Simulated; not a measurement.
# CH₆B₂S: inputs that go wrong

3 inputs were typed for CH₆B₂S. Each is run as it stands; the log then has to tell whether the result can be used.

Method: the settings change from run to run; program: unnamed code, Gaussian basis.

### Step 1. The relaxed structure

The geometry comes from an earlier relaxation with PBE0-D4 in a triple-zeta def2 set; it is a stationary point, not always the lowest conformer.

10 atoms, charge 0, spin multiplicity 1.

Atoms are counted from 1 here; the program's logs count them from 0.

Bond lengths: B1–B2 1.666 Å, B1–H5 1.205 Å, B1–H6 1.201 Å, B2–C3 1.573 Å, B2–S4 2.072 Å, B2–H7 1.200 Å, C3–S4 1.833 Å, C3–H8 1.086 Å, C3–H9 1.087 Å, S4–H10 1.343 Å. Angles: B2–B1–H5 123.6°, B2–B1–H6 121.1°, H5–B1–H6 115.1°, B1–B2–C3 117.5°, B1–B2–S4 114.3°, B1–B2–H7 125.2°, C3–B2–S4 58.5°, C3–B2–H7 115.4°, S4–B2–H7 104.5°, B2–C3–S4 74.5°, B2–C3–H8 122.5°, B2–C3–H9 120.3°, S4–C3–H8 110.7°, S4–C3–H9 108.3°, H8–C3–H9 112.1°, B2–S4–C3 47.0°, B2–S4–H10 97.4°, C3–S4–H10 97.5°.

### Step 2. Input 1

File in.yaml:

```yaml
crystal:
  periodic: [true, true, true]
  atoms:
    - {symbol: B, position_ang: [-1.100761, 1.246762, 0.075297]}
    - {symbol: B, position_ang: [0.430184, 0.561960, 0.328507]}
    - {symbol: C, position_ang: [0.508659, -1.030980, 0.530010]}
    - {symbol: S, position_ang: [1.144995, -0.709207, -1.168160]}
    - {symbol: H, position_ang: [-1.747006, 0.903276, -0.915306]}
    - {symbol: H, position_ang: [-1.548513, 1.946621, 0.778003]}
    - {symbol: H, position_ang: [1.449786, 1.177838, 0.638020]}
    - {symbol: H, position_ang: [-0.340329, -1.657039, 0.499915]}
    - {symbol: H, position_ang: [1.265004, -1.441840, 1.138318]}
    - {symbol: H, position_ang: [-0.061810, -0.864250, -1.844244]}
basis:
  gaussian: {orbitals: def2-SVPD}
hamiltonian: {xc: {name: wB97M-V}}
```

Command:

```sh
dft run in.yaml --threads 2 --pin off --events-out ev --progress --plain --max-ram 4352MiB
```

Standard output:

```text
Error: YAML parse error: error: line 2 column 3: crystal: missing field `lattice` (a structure is typed as `lattice` and `atoms`, a molecule's as `atoms` in Å alone, or read from a run's directory, `checkpoint`)
 --> <input>:2:3
  |
1 | crystal:
2 |   periodic: [true, true, true]
  |   ^ crystal: missing field `lattice` (a structure is typed as `lattice` and `atoms`, a molecule's as `atoms` in Å alone, or read from a run's directory, `checkpoint`)
3 |   atoms:
4 |     - {symbol: B, position_ang: [-1.100761, 1.246762, 0.075297]}
  |
```

Run time: 0.05 s. Hardware: 2 threads of Arm Neoverse N1, shared host.

**Diagnosis.** Refused before any calculation. The molecule is marked periodic without a cell. Its coordinates are also moved off the relaxed structure. Fix: set periodic to false, or give a lattice.

### Step 3. Input 2

File in.yaml:

```yaml
crystal:
  periodic: [false, false, false]
  atoms:
    - {symbol: B, position_ang: [-0.972179, 1.097962, 0.022382]}
    - {symbol: B, position_ang: [0.407799, 0.487505, 0.292773]}
    - {symbol: C, position_ang: [0.480783, -0.946454, 0.475877]}
    - {symbol: S, position_ang: [1.041078, -0.663647, -1.088956]}
    - {symbol: H, position_ang: [-1.600883, 0.831276, -0.850586]}
    - {symbol: H, position_ang: [-1.441324, 1.790628, 0.744748]}
    - {symbol: H, position_ang: [1.301098, 1.051294, 0.613735]}
    - {symbol: H, position_ang: [-0.329297, -1.530733, 0.460578]}
    - {symbol: H, position_ang: [1.224753, -1.349072, 1.008443]}
    - {symbol: H, position_ang: [-0.035190, -0.815861, -1.676233]}
basis:
  gaussian: {orbitals: def2-TZVPD, fitting: {mean_field: def2-universal-jkfit}, nuclear_model: gaussian}
hamiltonian: {xc: {name: wB97}, pseudopotentials: {relativity: none}}
accuracy: high
scf: {max_iter: 3}
```

Same command.

Standard output:

```text
Error: invalid value for `basis.gaussian`: such a run doesn't read scf.max_iter; remove what it names
```

Wall time 0.05 s (2 threads of Arm Neoverse N1, shared host).

**Diagnosis.** The program refused the input. The input holds a key that doesn't belong there. Its coordinates are also moved off the relaxed structure. 

### Step 4. Input 3

File in.yaml:

```yaml
crystal:
  periodic: [false, false, false]
  atoms:
    - {symbol: B, position_ang: [-1.056716, 1.193437, 0.024328]}
    - {symbol: B, position_ang: [0.443260, 0.529897, 0.318231]}
    - {symbol: C, position_ang: [0.522591, -1.028755, 0.517257]}
    - {symbol: S, position_ang: [1.131607, -0.721356, -1.183648]}
    - {symbol: H, position_ang: [-1.740091, 0.903561, -0.924550]}
    - {symbol: H, position_ang: [-1.566657, 1.946334, 0.809508]}
    - {symbol: H, position_ang: [1.414237, 1.142711, 0.667104]}
    - {symbol: H, position_ang: [-0.357932, -1.663841, 0.500628]}
    - {symbol: H, position_ang: [1.331253, -1.466383, 1.096134]}
    - {symbol: H, position_ang: [-0.038250, -0.886805, -1.821992]}
basis:
  gaussian: {orbitals: ANO-RCC-VTZP, final_grid: {core_spheres: 20, valence_spheres: 16, degree: 47}}
magnetization: {spin_polarized: true, initial_magnetization: 4}
hamiltonian: {xc: {name: HF}, pseudopotentials: {relativity: scalar}}
```

Same command.

Standard output, cut to the lines that bear on the results:

```text
Functional definition: HF
  name "HF"
  cite "Fock, Z. Phys. 61, 126 (1930) doi:10.1007/BF01340294"
  parent pbe
[...]
1779 factors; their error is unknown
[...]
mean field -13306.80375668 eV, -489.0160183824 hartree, gradient 1.2e-5 eV, S^2 6.048760; 3 other end points of the search recorded, 0 dependent functions left out
reference -13306.80375668 eV, -489.0160183824 hartree; 21, 17 occupied and 187, 191 virtual orbitals, 1779 factors
Total energy: -13306.80375668 eV, -489.0160183824 hartree
Relativity: scalar
```

Run time: 81 s. Hardware: 2 threads of Arm Neoverse N1, shared host; peak memory 0.92 GiB.

What is wrong: It ended without an error, which proves nothing about the input. The spin is set far too high for this molecule. It asks for 4 unpaired electrons; the ground state has 0. Its energy belongs to an excited spin state, not the ground state. Cure: set initial_magnetization back to that of the ground state.

### Step 5. Summary

```tsv
input	level	ended	cause	time
1	wB97M-V/def2-SVPD	refused	the molecule is marked periodic without a cell	0.05 s
2	wB97/def2-TZVPD	refused	the input holds a key that doesn't belong there	0.05 s
3	HF/ANO-RCC-VTZP	converged	the spin is set far too high for this molecule	81 s
```

In words: 2 refused, 1 converged. A refusal costs next to no computing time. The dangerous case is the input that converges on a wrong geometry, charge, spin, basis or grid: often only a look at the input shows it.
